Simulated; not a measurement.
# F2GeH6Si2: single points with varied inputs, part 2 of 2

Gaussian basis; the settings change from run to run. The steps go on from the part before.

## Step 9: B97M-V/STO-3G

This run has atoms shaken by 0.15 Å, high accuracy, the search for lower states set to light.

The input, in.yaml:

```yaml
crystal:
  periodic: [false, false, false]
  atoms:
    - {symbol: F, position_ang: [0.699112, -2.090059, -0.380370]}
    - {symbol: Ge, position_ang: [0.160545, -0.624832, 0.273821]}
    - {symbol: F, position_ang: [0.357846, -1.271878, 2.070728]}
    - {symbol: Si, position_ang: [-2.087612, -0.435094, -0.072215]}
    - {symbol: Si, position_ang: [1.816043, 1.095575, -0.195572]}
    - {symbol: H, position_ang: [-2.608207, 0.675803, 0.854782]}
    - {symbol: H, position_ang: [-2.325059, -0.041814, -1.520452]}
    - {symbol: H, position_ang: [-2.810662, -1.446531, 0.382821]}
    - {symbol: H, position_ang: [1.781878, 2.354571, 0.355174]}
    - {symbol: H, position_ang: [3.301481, 0.270642, -0.189950]}
    - {symbol: H, position_ang: [2.140468, 1.375876, -1.904386]}
basis:
  gaussian: {orbitals: STO-3G}
hamiltonian: {xc: {name: B97M-V}}
accuracy: high
scf: {lower_state_search: light}
output: {forces: true}
```

The run is started by

```
$ dft run in.yaml --threads 4 --pin off --events-out ev --progress --plain --max-ram 11315MiB
```

Output (excerpt; [...] marks lines left out):

```text
Functional definition: B97M-V
  name "B97M-V"
  cite "Mardirossian & Head-Gordon, J. Chem. Phys. 142, 074111 (2015) doi:10.1063/1.4907719"
  cite "Becke, J. Chem. Phys. 107, 8554 (1997) doi:10.1063/1.475007"
  cite "Vydrov & Van Voorhis, J. Chem. Phys. 133, 244103 (2010) doi:10.1063/1.3521275"
  # Of w^i u^j: cxij and so on, Table III.
[...]
  gx(w, u) = cx00 + cx01*u + cx02*u^2 + (cx10 + cx11*u)*w
  gss(w, u) = css00 + css02*u^2 + css10*w + (css32*w^3 + css42*w^4)*u^2
  gos(w, u) = cos00 + cos01*u + cos03*u^3 + cos10*w + cos32*w^3*u^2
[...]
      + integral(e_c_pw_mod_opposite_spin*gos(b97_w_opposite, b97_u_opposite)) + vv10(b, c)
995 factors; integrals over basis functions are off by at most 1.4e-8 eV
[...]
mean field -76883.94105933 eV, -2825.4327201235 hartree, gradient 3.8e-8 eV, S^2 0.000000; 0 other end points of the search recorded, 0 dependent functions left out
[...]
Atom 1 at     0.160545    -0.624832     0.273821 Å, force     1.247107    -1.070376     2.818516 eV/Å
Atom 2 at     0.357846    -1.271878     2.070728 Å, force    -0.281188     1.437291    -2.996668 eV/Å
Atom 3 at    -2.087612    -0.435094    -0.072215 Å, force     1.255144     5.419296    -0.967275 eV/Å
Atom 4 at     1.816043     1.095575    -0.195572 Å, force     3.924742    -4.610921    -5.944024 eV/Å
Atom 5 at    -2.608207     0.675803     0.854782 Å, force     0.753314    -1.059183    -1.434596 eV/Å
Atom 6 at    -2.325059    -0.041814    -1.520452 Å, force    -0.070799    -0.587677     1.573849 eV/Å
Atom 7 at    -2.810662    -1.446531     0.382821 Å, force    -1.930212    -3.398455     0.747057 eV/Å
Atom 8 at     1.781878     2.354571     0.355174 Å, force    -0.009379     1.712599     1.288041 eV/Å
Atom 9 at     3.301481     0.270642    -0.189950 Å, force    -3.201229     2.020286     1.029249 eV/Å
Atom 10 at     2.140468     1.375876    -1.904386 Å, force    -1.673682    -0.471665     3.964051 eV/Å
Dipole moment:    -0.236179     0.209377    -0.082462 e Å
```

It took 29 s on 4 threads of Arm Neoverse V1, shared host; peak memory 0.56 GiB.

Largest force 8.485 eV/Å, dipole 1.57 D.

## Step 10: wB97X/def2-TZVPD

Set apart from the defaults: a grid of angular degree 23.

The input, in.yaml:

```yaml
crystal:
  periodic: [false, false, false]
  atoms:
    - {symbol: F, position_ang: [0.564050, -2.149425, -0.507742]}
    - {symbol: Ge, position_ang: [0.204174, -0.644539, 0.298968]}
    - {symbol: F, position_ang: [0.431275, -1.032554, 1.985039]}
    - {symbol: Si, position_ang: [-2.138817, -0.243781, -0.005575]}
    - {symbol: Si, position_ang: [1.947491, 0.888711, -0.295079]}
    - {symbol: H, position_ang: [-2.509872, 0.973078, 0.760184]}
    - {symbol: H, position_ang: [-2.392197, -0.020526, -1.451521]}
    - {symbol: H, position_ang: [-2.896541, -1.420987, 0.482988]}
    - {symbol: H, position_ang: [1.741705, 2.149072, 0.462508]}
    - {symbol: H, position_ang: [3.257938, 0.282785, 0.042915]}
    - {symbol: H, position_ang: [1.856093, 1.161066, -1.751886]}
basis:
  gaussian: {orbitals: def2-TZVPD, final_grid: {core_spheres: 8, valence_spheres: 7, degree: 23}}
hamiltonian: {xc: {name: wB97X}}
output: {forces: true}
```

The command is unchanged.

Output (excerpt; [...] marks lines left out):

```text
Functional definition: wB97X
  name "wB97X"
  cite "Chai & Head-Gordon, J. Chem. Phys. 128, 084106 (2008) doi:10.1063/1.2834918"
  cite "Becke, J. Chem. Phys. 107, 8554 (1997) doi:10.1063/1.475007"
[...]
  # The coefficients of nought are those of the uniform gas.
[...]
      + exact_x_lr(omega)
[...]
      + integral(e_c_pw_opposite_spin*poly(b97_u_opposite, 1, cos1, cos2, cos3, cos4))
1682 factors; their error is unknown
528 factors; integrals over basis functions are off by at most 1.2e-5 eV
[...]
mean field -77810.13986859 eV, -2859.4698985637 hartree, gradient 3.0e-5 eV, S^2 0.000000; 0 other end points of the search recorded, 0 dependent functions left out
[...]
reference -77810.13981929 eV, -2859.4698967518 hartree; 42, 42 occupied and 232, 232 virtual orbitals, 1682 factors
Total energy: -77810.13981929 eV, -2859.4698967518 hartree
[...]
Atom 1 at     0.204174    -0.644539     0.298968 Å, force    -0.068706     0.221645    -0.102926 eV/Å
Atom 2 at     0.431275    -1.032554     1.985039 Å, force     0.020176    -0.035888     0.144998 eV/Å
Atom 3 at    -2.138817    -0.243781    -0.005575 Å, force    -0.032869    -0.004859     0.000505 eV/Å
Atom 4 at     1.947491     0.888711    -0.295079 Å, force     0.030501     0.012599    -0.004263 eV/Å
Atom 5 at    -2.509872     0.973078     0.760184 Å, force     0.019667    -0.067376    -0.040517 eV/Å
Atom 6 at    -2.392197    -0.020526    -1.451521 Å, force     0.013234    -0.013823     0.078763 eV/Å
Atom 7 at    -2.896541    -1.420987     0.482988 Å, force     0.050679     0.070356    -0.029000 eV/Å
Atom 8 at     1.741705     2.149072     0.462508 Å, force     0.012500    -0.069266    -0.040219 eV/Å
Atom 9 at     3.257938     0.282785     0.042915 Å, force    -0.082897     0.033599    -0.019045 eV/Å
Atom 10 at     1.856093     1.161066    -1.751886 Å, force     0.006244    -0.015915     0.079173 eV/Å
Dipole moment:    -0.179023     0.577288    -0.268181 e Å
```

Wall time 9 s (4 threads of Arm Neoverse V1, shared host); peak memory 1.3 GiB.

Largest force 0.254 eV/Å, dipole 3.18 D.

## Step 11: All runs side by side

```csv
level,charge,multiplicity,geometry,functions,energy (eV),time
revPBE0/def2-SVPD,0,1,shaken,180,-77782.077,4.7 s
B3LYP5/aug-pcseg-2,0,3,relaxed,389,-77800.472,2 min
wB97M-V/cc-pVTZ,0,1,relaxed,255,-77804.882,17 s
rPW86-PBE/cc-pVDZ,0,1,relaxed,121,-77852.907,1.1 s
wB97X-V/STO-3G,0,1,relaxed,52,-76884.891,5.5 s
PBE0-DH/def2-mTZVP,1,2,shaken,136,-77774.730,9 s
wB97X/def2-TZVP,0,1,relaxed,220,-77810.051,34 s
B97M-V/STO-3G,0,1,shaken,52,-76883.941,29 s
wB97X/def2-TZVPD,0,1,relaxed,274,-77810.140,9 s
```

## Step 12: Outcome

The summary covers parts 1 to 2.

```
                                         quantity                      value
                                             runs                          9
                                         quickest   rPW86-PBE/cc-pVDZ, 1.1 s
                                          slowest  B3LYP5/aug-pcseg-2, 2 min
spread of total energies, same state and geometry                   968.0 eV
                  dipole, same state and geometry             1.42 to 3.18 D
```

What this shows: Run time spans a factor of 108, from rPW86-PBE/cc-pVDZ to B3LYP5/aug-pcseg-2. The jobs differ in tasks and options as well as level. Total energies at one charge and spin differ by 968 eV between levels, so only differences within one level mean anything. At the PBE0-D4/def2-TZVP geometry and in the same state, the sound runs without point charges leave forces up to 1.41 eV/Å (rPW86-PBE/cc-pVDZ), against 8.5 eV/Å where the atoms were moved. At that geometry and state the dipole changes by 124 % between the lowest and highest value.
